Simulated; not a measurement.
# TeAs (Fm-3m): single point with r2SCAN50

Aim: the single point of TeAs with r2SCAN50.

Program: an electronic-structure code. These are calculated values, not measurements. Logs are shortened: lines on timing, memory, paths and dates and some standing lists are left out, and cuts for length are marked.

### 1 The undisturbed crystal

Symmetry: Fm-3m, No. 225, cubic system. Conventional cell: a = 5.935 Å, b = 5.935 Å, c = 5.935 Å, α = 90.00°, β = 90.00°, γ = 90.00°. Around Te (site symmetry m-3m) lie 6 As at 2.97 Å. As (site symmetry m-3m) has 6 Te at 2.97 Å as nearest neighbours.

The cell comes from a database or a generator and needn't be the stable form of this composition.

### 2 Single point, r2SCAN50, collinear spin, ferromagnetic start (volume scaled by 1.08)

Input file input.yaml:

```yaml
crystal:
  lattice:
    - [0.0, 3.044783515, 3.044783515]
    - [3.044783515, 0.0, 3.044783515]
    - [3.044783515, 3.044783515, 0.0]
  atoms:
    - { symbol: Te, position: [0.5, 0.5, 0.5], spin: 2.0 }
    - { symbol: As, position: [0.0, 0.0, 0.0] }
hamiltonian:
  xc: r2scan50
  pseudopotentials: { kind: paw }
magnetization:
  spin_polarized: true
  initial_magnetization: 2.0
  spin_locking: { lock_magnetization: hard }
kpoints:
  mp_grid: { grid: [4, 4, 4] }
scf:
  occupations: { method: fermi_dirac, width: 0.05 }
output:
  forces: true
  stress: true
  eigenvalues: true
```

Potentials or basis: built-in PAW.

Started as:

```bash
$ dft run input.yaml --threads 2 --pin off --max-ram 5632MiB --backend cpu --events-out ev --progress --plain --runs-dir out
```

The log of the run:

```text
Warning: output.stress: scf.convergence.dr2_threshold = 1e-7 eV (the SCF's general default) is looser than the 2e-10 eV advised for a printed stress (1e-10 eV for each atom of the cell: 2). What an SCF threshold leaves in a stress goes as its square root, and in the free energy as the threshold itself, and one threshold admits the most on a small cell: of the crystals measured, under no hybrid functional and no lock of the moments, on runs that ended without the residual-converged pass, on stresses that held no estimate of that error, the worst erred by over 100 MPa in a component at 1e-7 eV an atom and by under 5 at 1e-10. Set scf.convergence.dr2_threshold to 2e-10 eV or tighter. The threshold is an SCF's pass mark: one that does not reach it within its budget of iterations ends unconverged, or closes short of it on a stop that the run arms, and scf.convergence.dr2_threshold's page says what that costs each kind of run
Warning: output.stress: scf.exx.energy_threshold = 1e-6 eV is looser than the 2e-8 eV advised for a stress under a hybrid functional (1e-8 eV for each atom of the cell: 2). Every SCF of the exchange loop can meet its threshold on dr2 while the loop round them stops early: no threshold on dr2 bounds what that leaves in the stress. Set scf.exx.energy_threshold to 2e-8 eV or tighter. The threshold is the loop's pass mark: a loop that does not reach it within its budget of cycles ends unconverged, and scf.exx.energy_threshold's page has the law
Warning: RAYON_NUM_THREADS=2 ignored (pool sized by the plan → 2); use --threads N
Engine: dft, x86_64-unknown-linux-gnu
Pseudopotentials: kind: paw
Pseudopotential: Te, paw, valence charge 16, recommended cutoff 500 eV (meta_gga), Te.paw
Pseudopotential: As, paw, valence charge 15, recommended cutoff 500 eV (meta_gga), As.paw
Functional definition: r2SCAN50
  parameter a = 0.5
  parameter k0 = 0.174
  parameter k1 = 0.065
  parameter a1 = 4.9479
  exchange = (1 - a)*r2scan_x(k0 = k0, k1 = k1, a1 = a1) + a*exact_x
  correlation = r2scan_c
Crystal: 2 atoms, lattice volume = 56.455 Å³
Basis set: ecut = 500 eV, 1459 PW (Γ), exchange–correlation on 128×128×128 points (64 copies of the dense FFT grid, shifted against one another)
Bands: 21, of which v1, the nominal top of the filled ones, is band 16 counted from 1 (15 counted from 0)
Symmetry: 48 space group operations
Space group: Fm-3m (ITA 225), of the structure as read, at distance tolerance 3.8e-5 Å
Magnetic group: BNS 225.116 (UNI 1618), of the structure as read, at distance tolerance 3.8e-5 Å
k-points: 8 of 64
Non-local potential: Te, projectors of the file, l = 0: 2, l = 1: 2, l = 2: 2, l = 3: 2
Non-local potential: As, projectors of the file, l = 0: 2, l = 1: 2, l = 2: 3, l = 3: 1
PAW form: soft (Blöchl's): semilocal exchange-correlation on the pseudo side does not see the compensation charge
PAW frozen core: Te, regenerated for the run's functional, and the local potential with it (the file was generated under x = pbe(κ = 0.804, μ = 0.2195149727645171), c = pbe(β = 0.06672455060314922))
PAW frozen core: As, regenerated for the run's functional, and the local potential with it (the file was generated under x = pbe(κ = 0.804, μ = 0.2195149727645171), c = pbe(β = 0.06672455060314922))
PAW one-centre angular grid: Te, 590 points (default); XC on 160 Gauss nodes
PAW one-centre angular grid: As, 590 points (default); XC on 160 Gauss nodes
Initial density: superposition of atomic densities (chi_scale 0.1, normalization cell)
Starting moments: Σ|m| = 2 μB on 1 of 2 sites
Initial wavefunctions: pseudopotential atomic-orbital guess
[... 73 lines left out ...]
SCF 6 converged in 3 iterations: F = -11855.177332 eV  dr2 = 1.61e-9
  Residual-converged pass: ⟨swp⟩=2.9  Hψ=607  notcnv=0  max |occ|·‖R‖ = 2.4e-6 eV (tolerance 2.4e-6 eV)  dr2=1.62e-9  dr2_τ=2.06e-11  dr2_m=4.49e-10  dr2_onsite=3.91e-10  max |Δocc| = 3.5e-14
hybrid outer 5: dexx = +3.467e-8 eV, tail = 6.89e-9 eV, Δε = 5.09e-4 eV (about 1.12e-4 eV left of the loop's levels), ΔF = 1.26e-29 eV/Å (tail 5.82e-30)
this state was not tested for a lower state beside it, because the functional holds exact exchange (a hybrid, or Hartree-Fock), whose exchange loop this test does not read (fock_operator); the stability check (scf.self_checks: high) cannot read this state: a pseudopotential is PAW: the check reads norm-conserving sets alone
hybrid SCF converged: 5 outer / 31 inner (+10 warm-up), last move |dexx| = 3.47e-8 eV, tail = 6.89e-9 eV
Magnetization: 2.0000 μB (16.5000 up, 14.5000 down)
Absolute magnetization: 2.0032 μB (∫|ρ↑−ρ↓|, with the PAW one-centre terms)
Spin contamination: 0.0086 ħ² per cell (⟨S²⟩ above its minimum at these occupations)
Per-site moments (μB) at R_I (Å): [(0.5397234139050047, 1.2559731999375001), (0.9131185126734607, 1.2559731999375001)]
Free energy (F): -11855.177332 eV
Frozen-core exchange: fock
Harris-Foulkes:  -11855.177332 eV  (|F-HF|=4.07e-10)
Internal energy: -11855.170816 eV  (E = F + TS)
E sigma→0 (E₀):  -11855.174074 eV
Entropy (-TS):   -0.006516 eV (-3.258 meV/atom)
Fermi energy:    8.924655 (↑ 10.270395, ↓ 7.578915) eV
--- Per-component energies (eV) ---
  E_band       = -698.513317
  E_kinetic    = 279.237459
  E_local      = -2932.180661  (includes V_loc(G=0)·N_el)
  E_nonlocal   = -984.489906
  E_hartree    = 1727.335365
  E_xc         = -104.663550
  E_vxc        = -103.233068  (∫ρ·V_xc dr)
  E_exx        = -236.921098  (= α·E_x^exact, valence–valence)
  E_paw        = -6375.445438  (= ΣΔE_a)
  E_vpaw       = 57.857704  (= ΣTr[D̂ρ^β])
  E_aug_tail   = -0.000046  (compensation charges beyond the density's cutoff)
  E_vtau       = 3.466731  (kinetic-family band-sum trace: ∫τ·v_τ [+ j·A + Jᵃ·Aᵃ] dr)
  E_ewald      = -3225.833208
  E_core_change = -2.209733  (= ΣΔE_core)
  E_smearing   = -0.006516  (= −TS)
  E_closure    = -0.000001  (closes the sum)
  Σ components = -11855.177332   (vs F -11855.177332, Δ=0.00e0)
--- Forces (eV/Å), atoms counted from 1 ---
  atom   1  Te    -0.00000000     0.00000000    -0.00000000
  atom   2  As     0.00000000    -0.00000000     0.00000000
  max |Σ_I F_I| component: 2.14e-29 eV/Å
--- Stress (GPa, compression-positive) ---
       -3.130480       0.000000       0.000000
        0.000000      -3.130480       0.000000
       -0.000000       0.000000      -3.130480
  P = ⅓ Tr σ = -3.1305 GPa (-31.305 kbar)
--- Band table (eV; the first three rows and the last of 16) ---
  k-point 0 ↑: bands = ["-36.0978", "-36.0978", "-36.0763", "-36.0763", "-36.0763", "-35.1103", "-35.1103", "-35.0925", "-35.0925", "-35.0925", "-9.5906", "-1.7112", "3.9995", "3.9995", "3.9995", "11.1166", "11.1166", "11.1166", "15.5584", "15.5584", "15.5584"]
  k-point 1 ↑: bands = ["-36.0962", "-36.0962", "-36.0762", "-36.0762", "-36.0761", "-35.1105", "-35.1105", "-35.0923", "-35.0922", "-35.0922", "-8.8307", "-3.6375", "4.3253", "4.3253", "4.9598", "8.0512", "8.0512", "8.5755", "15.9450", "16.9975", "16.9975"]
  k-point 2 ↑: bands = ["-36.0951", "-36.0951", "-36.0760", "-36.0759", "-36.0759", "-35.1116", "-35.1116", "-35.0924", "-35.0920", "-35.0920", "-6.7672", "-6.5675", "5.3962", "5.3962", "5.6848", "5.6848", "6.1425", "6.8944", "19.0309", "19.4374", "20.7801"]
  k-point 7 ↓: bands = ["-35.9292", "-35.9291", "-35.9238", "-35.9238", "-35.9234", "-34.9683", "-34.9676", "-34.9655", "-34.9655", "-34.9642", "-4.8718", "-3.7341", "2.2645", "2.2645", "8.7569", "10.2188", "16.4752", "16.4752", "16.6924", "16.6924", "22.4201"]
```

It took 69 s on 2 threads of Intel Xeon Platinum 8375C at 2.90GHz (Ice Lake), shared host; peak memory 1.1 GiB.

Results:

- Free energy: -11855.1773 eV
- Pressure: -3.1 GPa
- Net moment: 2.00 μB per cell
- Absolute moment: 2.00 μB per cell
- Site moments: Te +0.54; As +0.91 μB

Caveat: the k mesh is coarse (spacing up to 0.45 Å⁻¹), so the values aren't converged, least of all with exact exchange; the total moment is fixed, so each spin has its own Fermi level; the PAW data sets come from PBE, with cores solved anew for the run's functional, which leaves a small shift of forces and pressure; the thresholds are loose for stress. Spin-orbit coupling is left out, which matters for the levels of Te.
